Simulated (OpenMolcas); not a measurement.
# Rh⁵⁺ among point charges: CASSCF and CASPT2 levels and susceptibility, part 2 of 2

Aim: the splitting of the states of Rh⁵⁺ in the field of 6 point charges, its lowest levels with spin-orbit coupling and its magnetic susceptibility.

OpenMolcas 26.06; ANO-RCC-VDZP, DKH2, active space 4 electrons in 5 orbitals (4d), orbitals: per spin and parity. Surroundings: 6 point charges of -1.7 e arranged as a tetragonal octahedron (D4h), 1.89 Å from the ion, with the axial distance 2.306 Å.

## Step 7: CASPT2: IPEA 0.25, imaginary shift 0.1 (closed shells correlated: 4s 4p)

a.inp

```
>>> COPY JOB001 $Project.JobIph
&CASPT2
Multistate=5 1 2 3 4 5
NoMult
Frozen=8 6
IPEA=0.25
Imaginary=0.1
MaxIter=60
WThr=0.0 0.3 0.05
PrWF=0.5
NoMix
>>> COPY JOB002 $Project.JobIph
&CASPT2
Multistate=45 1 2 3 4 5 6 7 8 9 10 11 12 13 14 15 16 17 18 19 20 21 22
23 24 25 26 27 28 29 30 31 32 33 34 35 36 37 38 39 40 41 42 43 44 45
NoMult
Frozen=8 6
IPEA=0.25
Imaginary=0.1
MaxIter=60
WThr=0.0 0.3 0.05
PrWF=0.5
NoMix
>>> COPY JOB003 $Project.JobIph
&CASPT2
Multistate=50 1 2 3 4 5 6 7 8 9 10 11 12 13 14 15 16 17 18 19 20 21 22
23 24 25 26 27 28 29 30 31 32 33 34 35 36 37 38 39 40 41 42 43 44 45 46
47 48 49 50
NoMult
Frozen=8 6
IPEA=0.25
Imaginary=0.1
MaxIter=60
WThr=0.0 0.3 0.05
PrWF=0.5
NoMix
```

Command:

```sh
OMP_NUM_THREADS=1 MOLCAS_MEM=1689 MOLCAS_PROJECT=a pymolcas a.inp > a.log
```

Output:

```text
Orbital specifications:
      -----------------------

      Symmetry species                           1   2
                                                ag  au
      Frozen orbitals                            8   6
      Inactive orbitals                          1   3
      Active orbitals                            5   0
      Secondary orbitals                         7  13
      Deleted orbitals                           0   0
      Number of basis functions                 21  22
Type of calculation                        SS-CASPT2
      Fock operator                              state-specific
      IPEA shift                                 0.25
      Real shift                                 0.00
      Imaginary shift                            0.10
      The input orbitals will be transformed to quasi-canonical
Reference energy:       -4788.0900493534
      E2 (Non-variational):      -0.2125610848
      Shift correction:          -0.0000796322
      E2 (Variational):          -0.2126407170
      Total energy:           -4788.3026900704
      Residual norm:              0.0000000357
      Reference weight:           0.96151
      Contributions to the CASPT2 correlation energy
      Active & Virtual Only:         -0.0288429262
      One Inactive Excited:          -0.1064997334
      Two Inactive Excited:          -0.0772184253
Reference energy:       -4788.0634178060
      E2 (Non-variational):      -0.2121714906
      Shift correction:          -0.0000793331
      E2 (Variational):          -0.2122508238
      Total energy:           -4788.2756686297
      Residual norm:              0.0000000404
      Reference weight:           0.96159
      Contributions to the CASPT2 correlation energy
      Active & Virtual Only:         -0.0286182215
      One Inactive Excited:          -0.1064808291
      Two Inactive Excited:          -0.0770724400
::    CASPT2 Root  1     Total energy:  -4788.30269007
::    CASPT2 Root  2     Total energy:  -4788.27566863
::    CASPT2 Root  3     Total energy:  -4788.26550795
::    CASPT2 Root  4     Total energy:  -4788.25624564
::    CASPT2 Root  5     Total energy:  -4788.25624564
Orbital specifications:
      -----------------------

      Symmetry species                           1   2
                                                ag  au
      Frozen orbitals                            8   6
      Inactive orbitals                          1   3
      Active orbitals                            5   0
      Secondary orbitals                         7  13
      Deleted orbitals                           0   0
      Number of basis functions                 21  22
Type of calculation                        SS-CASPT2
      Fock operator                              state-specific
      IPEA shift                                 0.25
      Real shift                                 0.00
      Imaginary shift                            0.10
      The input orbitals will be transformed to quasi-canonical
Reference energy:       -4787.9920859114
      E2 (Non-variational):      -0.2150925623
      Shift correction:          -0.0000811708
      E2 (Variational):          -0.2151737331
      Total energy:           -4788.2072596445
      Residual norm:              0.0000006306
      Reference weight:           0.96118
      Contributions to the CASPT2 correlation energy
      Active & Virtual Only:         -0.0281334020
      One Inactive Excited:          -0.1106905439
      Two Inactive Excited:          -0.0762686164
Reference energy:       -4787.9920859114
      E2 (Non-variational):      -0.2150925634
      Shift correction:          -0.0000811708
      E2 (Variational):          -0.2151737342
      Total energy:           -4788.2072596455
      Residual norm:              0.0000006306
      Reference weight:           0.96118
      Contributions to the CASPT2 correlation energy
      Active & Virtual Only:         -0.0281334039
      One Inactive Excited:          -0.1106905431
      Two Inactive Excited:          -0.0762686164
::    CASPT2 Root  1     Total energy:  -4788.20725964
::    CASPT2 Root  2     Total energy:  -4788.20725965
::    CASPT2 Root  3     Total energy:  -4788.20254155
::    CASPT2 Root  4     Total energy:  -4788.20315569
::    CASPT2 Root  5     Total energy:  -4788.19462889
::    CASPT2 Root  6     Total energy:  -4788.18941265
::    CASPT2 Root  7     Total energy:  -4788.18941264
::    CASPT2 Root  8     Total energy:  -4788.19019358
::    CASPT2 Root  9     Total energy:  -4788.18515687
::    CASPT2 Root 10     Total energy:  -4788.18515687
::    CASPT2 Root 11     Total energy:  -4788.17935174
::    CASPT2 Root 12     Total energy:  -4788.18587818
::    CASPT2 Root 13     Total energy:  -4788.17664784
::    CASPT2 Root 14     Total energy:  -4788.17872549
::    CASPT2 Root 15     Total energy:  -4788.17429383
::    CASPT2 Root 16     Total energy:  -4788.17429383
::    CASPT2 Root 17     Total energy:  -4788.16769153
::    CASPT2 Root 18     Total energy:  -4788.16446712
::    CASPT2 Root 19     Total energy:  -4788.16446714
::    CASPT2 Root 20     Total energy:  -4788.15973344
::    CASPT2 Root 21     Total energy:  -4788.15973344
::    CASPT2 Root 22     Total energy:  -4788.16338394
::    CASPT2 Root 23     Total energy:  -4788.15938716
::    CASPT2 Root 24     Total energy:  -4788.15544459
::    CASPT2 Root 25     Total energy:  -4788.15188119
::    CASPT2 Root 26     Total energy:  -4788.15188119
::    CASPT2 Root 27     Total energy:  -4788.14997187
::    CASPT2 Root 28     Total energy:  -4788.14411262
::    CASPT2 Root 29     Total energy:  -4788.13612695
::    CASPT2 Root 30     Total energy:  -4788.13612695
Orbital specifications:
      -----------------------

      Symmetry species                           1   2
                                                ag  au
      Frozen orbitals                            8   6
      Inactive orbitals                          1   3
      Active orbitals                            5   0
      Secondary orbitals                         7  13
      Deleted orbitals                           0   0
      Number of basis functions                 21  22
Type of calculation                        SS-CASPT2
      Fock operator                              state-specific
      IPEA shift                                 0.25
      Real shift                                 0.00
      Imaginary shift                            0.10
      The input orbitals will be transformed to quasi-canonical
Reference energy:       -4787.9463830179
      E2 (Non-variational):      -0.2165898927
      Shift correction:          -0.0000831026
      E2 (Variational):          -0.2166729953
      Total energy:           -4788.1630560131
      Residual norm:              0.0000004882
      Reference weight:           0.96057
      Contributions to the CASPT2 correlation energy
      Active & Virtual Only:         -0.0252749295
      One Inactive Excited:          -0.1190620708
      Two Inactive Excited:          -0.0722528924
Reference energy:       -4787.9450889310
      E2 (Non-variational):      -0.2182284668
      Shift correction:          -0.0000839927
      E2 (Variational):          -0.2183124595
      Total energy:           -4788.1634013905
      Residual norm:              0.0000005005
      Reference weight:           0.96018
      Contributions to the CASPT2 correlation energy
      Active & Virtual Only:         -0.0260076655
      One Inactive Excited:          -0.1189033730
      Two Inactive Excited:          -0.0733174283
::    CASPT2 Root  1     Total energy:  -4788.16305601
::    CASPT2 Root  2     Total energy:  -4788.16340139
::    CASPT2 Root  3     Total energy:  -4788.16340139
::    CASPT2 Root  4     Total energy:  -4788.15957900
::    CASPT2 Root  5     Total energy:  -4788.15171383
::    CASPT2 Root  6     Total energy:  -4788.15142895
::    CASPT2 Root  7     Total energy:  -4788.15142895
::    CASPT2 Root  8     Total energy:  -4788.15305498
::    CASPT2 Root  9     Total energy:  -4788.14739977
::    CASPT2 Root 10     Total energy:  -4788.13978918
::    CASPT2 Root 11     Total energy:  -4788.13978918
::    CASPT2 Root 12     Total energy:  -4788.13549623
::    CASPT2 Root 13     Total energy:  -4788.13250882
::    CASPT2 Root 14     Total energy:  -4788.13331029
::    CASPT2 Root 15     Total energy:  -4788.12482279
::    CASPT2 Root 16     Total energy:  -4788.11938143
::    CASPT2 Root 17     Total energy:  -4788.11938143
::    CASPT2 Root 18     Total energy:  -4788.12575480
::    CASPT2 Root 19     Total energy:  -4788.12789884
::    CASPT2 Root 20     Total energy:  -4788.10451707
::    CASPT2 Root 21     Total energy:  -4788.10580447
::    CASPT2 Root 22     Total energy:  -4788.10580447
::    CASPT2 Root 23     Total energy:  -4788.10669478
::    CASPT2 Root 24     Total energy:  -4788.09787486
::    CASPT2 Root 25     Total energy:  -4788.10053506
::    CASPT2 Root 26     Total energy:  -4788.09783390
::    CASPT2 Root 27     Total energy:  -4788.09783390
::    CASPT2 Root 28     Total energy:  -4788.08574420
::    CASPT2 Root 29     Total energy:  -4788.09159471
::    CASPT2 Root 30     Total energy:  -4788.08506089
```

This run: 6.3 s of run time, 1 thread of Arm Neoverse V1, shared host.

SS-CASPT2: lowest energy less the reference's lowest, -0.2126 hartree; reference weights 0.951 to 0.962.

States without spin-orbit coupling:

| state | degeneracy | E (cm-1) | free-ion L (%) |
| --- | --- | --- | --- |
| 5B1 | 1 | 0 | D (100) |
| 5B2 | 1 | 5931 | D (100) |
| 5A1 | 1 | 8161 | D (100) |
| 5E | 2 | 10193 | D (100) |
| 3E | 2 | 20945 | H (63) |
| 3B1 | 1 | 21845 | H (78) |
| 3A2 | 1 | 21980 | H (77) |
| 3A1 | 1 | 23717 | H (66) |
| 3A2 | 1 | 24690 | P (59) |
| 3E | 2 | 24862 | H (57) |
| 3B1 | 1 | 25637 | F (72) |
| 3E | 2 | 25796 | P (45) |
| 3B2 | 1 | 27070 | H (89) |
| 3B2 | 1 | 27207 | F (71) |
| 3A2 | 1 | 27663 | H (74) |
| 3E | 2 | 28180 | F (40) |
| 3A1 | 1 | 29629 | G (65) |
| 3E | 2 | 30336 | G (53) |
| 1E | 2 | 30570 | I (77) |
| 3B1 | 1 | 30574 | G (58) |
| 1A1 | 1 | 30646 | I (88) |
| 3E | 2 | 31375 | F (54) |
| 1B1 | 1 | 31409 | I (89) |
| 3A1 | 1 | 31451 | G (95) |

With spin-orbit coupling:

```tsv
E (cm-1)	Degeneracy	Label	2S+1	g
0	1	A1	5	
39	1	A2	5	
500	2	E	5	0.00 0.00 2.75
680	1	B1	5	
6410	1	B2	5	
6530	2	E	5	0.00 0.00 4.78
6810	1	A1	5	
6970	1	A2	5	
7570	1	A1	5	
7700	2	E	5	0.00 0.00 3.69
8540	1	B1	5	
8580	1	B2	5	
10370	2	E	5	0.00 0.00 5.07
10580	1	A2	5	
11530	1	A1	5	
11580	2	E	5	0.00 0.00 2.51
11660	1	B1	5	
11720	1	B2	5	
11770	2	E	5	0.00 0.00 9.72
19790	1	A1	3	
20940	2	E	3	0.00 0.00 2.25
21100	1	A2	3	
21140	1	B2	3	
21520	1	B1	3
```

Powder χT (cm³ K/mol): 0.08 at 2 K, 0.20 at 5 K, 0.40 at 10 K, 0.71 at 20 K, 1.08 at 50 K, 1.29 at 100 K, 1.43 at 150 K, 1.56 at 200 K, 1.67 at 250 K, 1.77 at 300 K.

## Step 8: The methods side by side

A. CASSCF
B. SS-CASPT2, IPEA 0.25, imaginary shift 0.1 (closed shells correlated: 4s 4p)

| method | ground state | first state of that spin (cm-1) | first gap with spin-orbit (cm-1) | χT at 300 K |
| --- | --- | --- | --- | --- |
| A | 5B1 | 5B2 5845 | 34.4 | 1.77 |
| B | 5B1 | 5B2 5931 | 39.2 | 1.77 |

## Step 9: What came out

This closing draws on all 2 parts.

| quantity | value |
| --- | --- |
| method | SS-CASPT2, IPEA 0.25, imaginary shift 0.1 (closed shells correlated: 4s 4p) |
| spin-free ground state | 5B1, 1-fold in its orbital part |
| first state of the same spin within the active space | 5B2 at 5930 cm⁻¹ |
| lowest level | 1-fold A1 |
| next level | 39.2 cm⁻¹ |
| χT at 300 K | 1.77 cm³ K/mol |
| effective moment at 300 K | 3.76 μB |

Cost by method:

| method | time of its own steps | time with the reference |
| --- | --- | --- |
| A. CASSCF | 22 s | 22 s |
| B. SS-CASPT2, IPEA 0.25, imaginary shift 0.1, +4s 4p | 6.3 s | 28 s |

Times are of one thread on a shared host.

What this shows: The spin-free ground state (5B1) comes to 100 % from free-ion D terms and keeps the highest spin of the shell. χT at 300 K is 1.77, against 3.01 cm³ K/mol for the spin alone, so spin-orbit coupling lowers it. An active space of the d shell alone favours high spin; real ions in strong fields can be low spin. The field of point charges can differ much from that of real complexes. With metal d orbitals alone active, the gaps between spin states are rough; where two lie within a few thousand cm-1, their order is open. Point charges carry no covalency, so the field is a model and not that of real ligands.
